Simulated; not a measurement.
# AcMgO3 (Pm-3m): an atom of O hops into a vacancy, part 3 of 3

Aim: the barrier for O5 to jump 2.80 Å into the empty O site beside it, in a 2×2×1 supercell of AcMgO3 (Pm-3m) with one O atom removed. Both ends are relaxed, then joined by a climbing-image band.

DFT PBEsol, scalar-relativistic, plane waves, PAW. The steps go on from the part before.

## 7. The band

crystal.atoms is the relaxed first end and neb.final_atoms the relaxed second end.

File input.yaml:

```yaml
crystal:
  lattice:
    - [7.9107845214, 0.0, 0.0]
    - [0.0, 7.9107845214, 0.0]
    - [0.0, 0.0, 3.9553922607]
  atoms:
    - { symbol: Ac, position: [0.0139337113, 0.0, 0.0] }
    - { symbol: Mg, position: [0.25, 0.2497269735, 0.5] }
    - { symbol: O, position: [0.25, 0.2365965035, 0.0] }
    - { symbol: O, position: [0.25, 0.0, 0.5] }
    - { symbol: O, position: [-0.004312811, 0.2691628426, 0.5] }
    - { symbol: Ac, position: [0.0159269914, 0.5, 0.0] }
    - { symbol: Mg, position: [0.25, 0.7502730265, 0.5] }
    - { symbol: O, position: [0.25, 0.7634034965, 0.0] }
    - { symbol: O, position: [0.25, 0.5, 0.5] }
    - { symbol: O, position: [-0.004312811, 0.7308371574, 0.5] }
    - { symbol: Ac, position: [0.4860662887, 0.0, 0.0] }
    - { symbol: Mg, position: [0.75, 0.2453872793, 0.5] }
    - { symbol: O, position: [0.75, 0.3103877376, 0.0] }
    - { symbol: O, position: [0.75, 0.0, 0.5] }
    - { symbol: O, position: [0.504312811, 0.2691628426, 0.5] }
    - { symbol: Ac, position: [0.4840730086, 0.5, 0.0] }
    - { symbol: Mg, position: [0.75, 0.7546127207, 0.5] }
    - { symbol: O, position: [0.75, 0.6896122624, 0.0] }
    - { symbol: O, position: [0.504312811, 0.7308371574, 0.5] }
basis:
  ecutwfc: 600
  ecutrho_ratio: 5
kpoints:
  mp_grid: { grid: [2, 2, 4] }
hamiltonian:
  xc: pbesol
scf:
  occupations: { method: gaussian, width: 0.05 }
output:
  forces: true
  stress: false
  eigenvalues: true
neb:
  images: 3
  climbing: immediate
  f_tol: 0.08
  max_iterations: 30
  order_check: false
  final_atoms:
    - { symbol: Ac, position: [0.00130421, -0.01723142, 0.0] }
    - { symbol: Mg, position: [0.25591697, 0.2486958, 0.5] }
    - { symbol: O, position: [0.19091681, 0.2486958, 0.0] }
    - { symbol: O, position: [0.23214127, 0.00300863, 0.5] }
    - { symbol: O, position: [-0.22953285, 0.49438296, 0.5] }
    - { symbol: Ac, position: [0.00130421, 0.51462301, 0.0] }
    - { symbol: Mg, position: [0.25157719, 0.7486958, 0.5] }
    - { symbol: O, position: [0.26470744, 0.7486958, 0.0] }
    - { symbol: O, position: [0.23214127, 0.49438296, 0.5] }
    - { symbol: O, position: [0.00130421, 0.7486958, 0.5] }
    - { symbol: Ac, position: [0.50130421, -0.01523814, 0.0] }
    - { symbol: Mg, position: [0.74669144, 0.2486958, 0.5] }
    - { symbol: O, position: [0.81169161, 0.2486958, 0.0] }
    - { symbol: O, position: [0.77046715, 0.00300863, 0.5] }
    - { symbol: O, position: [0.50130421, 0.2486958, 0.5] }
    - { symbol: Ac, position: [0.50130421, 0.51262973, 0.0] }
    - { symbol: Mg, position: [0.75103123, 0.7486958, 0.5] }
    - { symbol: O, position: [0.73790097, 0.7486958, 0.0] }
    - { symbol: O, position: [0.50130421, 0.7486958, 0.5] }
```

The run is started by

```
$ dft run input.yaml --threads 8 --pin off --max-ram 12288MiB --backend cpu --events-out ev --progress --plain --runs-dir out
```

Log, shortened:

```text
Warning: neb: disabling space-group detection — the band's intermediate images generally break the endpoint symmetry, so no spatial operation reduces the k-mesh or symmetrises the density, except that a semilocal band can use its path's symmetry ahead of convergence; time reversal is [...]
Warning: RAYON_NUM_THREADS=8 ignored (pool sized by the plan → 8); use --threads N
[...]
Pseudopotentials: kind: paw
Pseudopotential: Ac, paw, valence charge 21, recommended cutoff 590 eV (normal), Ac.paw
Pseudopotential: Mg, paw, valence charge 10, recommended cutoff 420 eV (normal), Mg.paw
[...]
Symmetry: 1 space group operations
k-points: 12 of 16 (time reversal used)
[...]
SCF iter   1: F=—  HF=-77282.992002 eV  |F-HF|=—  |Δ(HF+E_count)|=         —  Δρ=9.46e-2  dr2=2.36e1  ethr=3.10e-3  ⟨swp⟩=12.2  Hψ=7586  notcnv=0  defer=53
[...]
NEB image 4
[...]
NEB end point (image 0): max|allowed force component| = 1.020e-2 eV/Å (the criterion of neb.relax_end_points is 1.600e-2)
NEB end point (image 4): max|allowed force component| = 1.021e-2 eV/Å (the criterion of neb.relax_end_points is 1.600e-2)
NEB image 1
[...]
NEB image 2
[...]
NEB image 3
[...]
SCF iter   8: F=—  HF=-77275.007016 eV  |F-HF|=—  |Δ(HF+E_count)|=   6.81e-4  Δρ=3.02e-4  dr2=7.80e-4  ethr=2.69e-6  ⟨swp⟩=2.0  Hψ=1691  notcnv=0  defer=151
```

## 8. The output, continued: hop of O into the vacancy

Output, continued, shortened:

```text
SCF iter   9: F=—  HF=-77275.006936 eV  |F-HF|=—  |Δ(HF+E_count)|=   7.97e-5  Δρ=1.25e-4  dr2=8.64e-5  ethr=4.10e-7  ⟨swp⟩=2.1  Hψ=1607  notcnv=0  defer=151
[...]
NEB iter   1: max|band force component| = 9.831e0 eV/Å  barrier→ = 3.1582 eV  barrier← = 3.1582 eV  CI = image 2  Δτ_max = 0.2000 Å  (67 SCF iters)
[...]
NEB iter   2: max|band force component| = 7.100e0 eV/Å  barrier→ = 2.4777 eV  barrier← = 2.4777 eV  CI = image 2  Δτ_max = 0.1332 Å  (57 SCF iters)
NEB image 1
[...]
NEB image 2
[...]
SCF iter  12: F=-77274.983516 eV  HF=-77274.983516 eV  |F-HF|=1.05e-8  |Δ(HF+E_count)|=   1.84e-8  Δρ=1.89e-6  dr2=1.39e-8  ethr=5.26e-11  ⟨swp⟩=16.8  Hψ=8858  notcnv=0
```

## 9. The log goes on: hop of O into the vacancy

The log, continued, shortened:

```text
[...]
NEB image 3
SCF iter   1: F=—  HF=-77276.727699 eV  |F-HF|=—  |Δ(HF+E_count)|=         —  Δρ=3.56e-2  dr2=7.31e0  ethr=3.10e-3  ⟨swp⟩=7.2  Hψ=5063  notcnv=0  defer=69
[...]
NEB iter   3: max|band force component| = 3.878e0 eV/Å  barrier→ = 1.5427 eV  barrier← = 1.5427 eV  CI = image 2  Δτ_max = 0.0936 Å  (48 SCF iters)
[...]
    - { symbol: O, position: [0.493733204191987, 0.2782314547488548, 0.49999999468121953] }
    - { symbol: Ac, position: [0.4862906951517326, 0.5024208500153687, -2.467517252555317e-9] }
    - { symbol: Mg, position: [0.7566319423499999, 0.7433019127666174, 0.4999999965455705] }
    - { symbol: O, position: [0.7471200496329495, 0.6882617957484286, -2.143387633888624e-9] }
    - { symbol: O, position: [0.5108763670997182, 0.750468245481284, 0.4999999989307735] }
```

It took 7 min on 8 threads of Arm Neoverse V2, shared host; peak memory 4.4 GiB.

## 10. What the band shows

Images 0 and 4 are the ends. Energies count from image 0; the path length is the program's own measure over all atoms.

```tsv
image	path (Å)	energy (eV)	O5 x y z (Å)	band force (eV/Å)
0	0.000	0.0000	-0.03 2.13 1.98	-
1	0.855	0.2706	-0.26 2.65 1.98	0.075
2*	1.718	0.7469	-0.74 3.20 1.98	0.022
3	2.581	0.2706	-1.30 3.69 1.98	0.075
4	3.435	0.0000	-1.82 3.91 1.98	-
```

The star marks the climbing image.

image, energy (eV) and a bar:
```
        0      0.000 
        1      0.271 ###########
        2      0.747 ##############################
        3      0.271 ###########
        4      0.000
```

How the highest energy settled:

```tsv
iteration	highest image above image 0 (eV)	largest band force (eV/Å)
1	3.1582	9.831
3	1.5427	3.878
5	0.8367	0.317
7	0.7784	0.293
9	0.7585	0.179
11	0.7516	0.081
13	0.7485	0.059
15	0.7469	0.075
```

The band as a trajectory file:

```xyz
19
Lattice="7.911 0.000 0.000 0.000 7.911 0.000 0.000 0.000 3.955" Properties=species:S:1:pos:R:3 pbc="T T T" image=0 dE=0.0000
Ac    0.110    0.000    0.000
Mg    1.978    1.976    1.978
O     1.978    1.872    0.000
O     1.978    0.000    1.978
O    -0.034    2.129    1.978
Ac    0.126    3.955    0.000
Mg    1.978    5.935    1.978
O     1.978    6.039    0.000
O     1.978    3.955    1.978
O    -0.034    5.781    1.978
Ac    3.845    0.000    0.000
Mg    5.933    1.941    1.978
O     5.933    2.455    0.000
O     5.933    0.000    1.978
O     3.990    2.129    1.978
Ac    3.829    3.955    0.000
Mg    5.933    5.970    1.978
O     5.933    5.455    0.000
O     3.990    5.781    1.978
19
Lattice="7.911 0.000 0.000 0.000 7.911 0.000 0.000 0.000 3.955" Properties=species:S:1:pos:R:3 pbc="T T T" image=1 dE=0.2706
Ac    0.064   -0.077    0.000
Mg    1.867    2.039    1.978
O     1.741    1.919    0.000
O     1.877    0.066    1.978
O    -0.255    2.648    1.978
Ac    0.169    4.061    0.000
Mg    2.030    5.994    1.978
O     2.025    6.035    0.000
O     2.098    4.008    1.978
O     0.017    5.868    1.978
Ac    3.856    0.043    0.000
Mg    5.884    1.887    1.978
O     5.761    2.065    0.000
O     6.128   -0.044    1.978
O     3.918    2.071    1.978
Ac    3.814    3.977    0.000
Mg    5.962    5.930    1.978
O     5.930    5.331    0.000
O     4.024    5.957    1.978
19
Lattice="7.911 0.000 0.000 0.000 7.911 0.000 0.000 0.000 3.955" Properties=species:S:1:pos:R:3 pbc="T T T" image=2 dE=0.7469
Ac    0.029   -0.119    0.000
Mg    1.935    2.020    1.978
O     1.500    1.945    0.000
O     1.992    0.076    1.978
O    -0.743    3.202    1.978
Ac    0.177    4.122    0.000
Mg    2.054    5.999    1.978
O     2.060    6.005    0.000
O     2.035    3.996    1.978
O     0.050    5.980    1.978
Ac    3.903   -0.062    0.000
Mg    5.831    1.865    1.978
O     5.783    1.817    0.000
O     6.167   -0.060    1.978
O     3.906    2.201    1.978
Ac    3.847    3.975    0.000
Mg    5.986    5.880    1.978
O     5.910    5.445    0.000
O     4.041    5.937    1.978
19
Lattice="7.911 0.000 0.000 0.000 7.911 0.000 0.000 0.000 3.955" Properties=species:S:1:pos:R:3 pbc="T T T" image=3 dE=0.2706
Ac    0.032   -0.152    0.000
Mg    1.985    1.996    1.978
O     1.385    1.964    0.000
O     2.012    0.058    1.978
O    -1.298    3.690    1.978
Ac    0.116    4.114    0.000
Mg    2.049    5.975    1.978
O     2.090    5.970    0.000
O     1.923    3.962    1.978
O     0.062    6.043    1.978
Ac    4.009   -0.110    0.000
Mg    5.853    1.918    1.978
O     6.031    1.795    0.000
O     6.036   -0.047    1.978
O     3.921    2.162    1.978
Ac    3.889    4.009    0.000
Mg    6.005    5.812    1.978
O     5.885    5.686    0.000
O     4.032    5.822    1.978
19
Lattice="7.911 0.000 0.000 0.000 7.911 0.000 0.000 0.000 3.955" Properties=species:S:1:pos:R:3 pbc="T T T" image=4 dE=0.0000
Ac    0.010   -0.136    0.000
Mg    2.025    1.967    1.978
O     1.510    1.967    0.000
O     1.836    0.024    1.978
O    -1.816    3.911    1.978
Ac    0.010    4.071    0.000
Mg    1.990    5.923    1.978
O     2.094    5.923    0.000
O     1.836    3.911    1.978
O     0.010    5.923    1.978
Ac    3.966   -0.121    0.000
Mg    5.907    1.967    1.978
O     6.421    1.967    0.000
O     6.095    0.024    1.978
O     3.966    1.967    1.978
Ac    3.966    4.055    0.000
Mg    5.941    5.923    1.978
O     5.837    5.923    0.000
O     3.966    5.923    1.978
```

## 11. Results

This closing draws on all 3 parts.

| quantity | value |
| --- | --- |
| relaxation of the first end | 1.95 eV gained, farthest move 0.48 Å (O18) |
| relaxation of the second end | 1.95 eV gained, farthest move 0.48 Å (O13) |
| barrier forwards | 0.75 eV |
| barrier backwards | 0.75 eV |
| second end relative to first | 0.000 eV |
| highest image | 2 of 0 to 4, climbing |
| band iterations | 15 |

Along this path the system climbs 0.75 eV from the first end (29 kT at 300 K), which at an assumed attempt frequency of 10^13 s⁻¹ means a rate near 10^0 s⁻¹. Both ends agree in energy to 1 meV. The input switches the test of curvatures off, so the top was not shown to be a first-order saddle. In 19 atoms the vacancy feels its images, and neither cell size nor mesh was tested. Spin–orbit coupling is left out, though the cell holds Ac; in elements this heavy it can shift levels and gaps by tenths of an eV. The k-mesh is coarse, so small energy differences aren't converged.
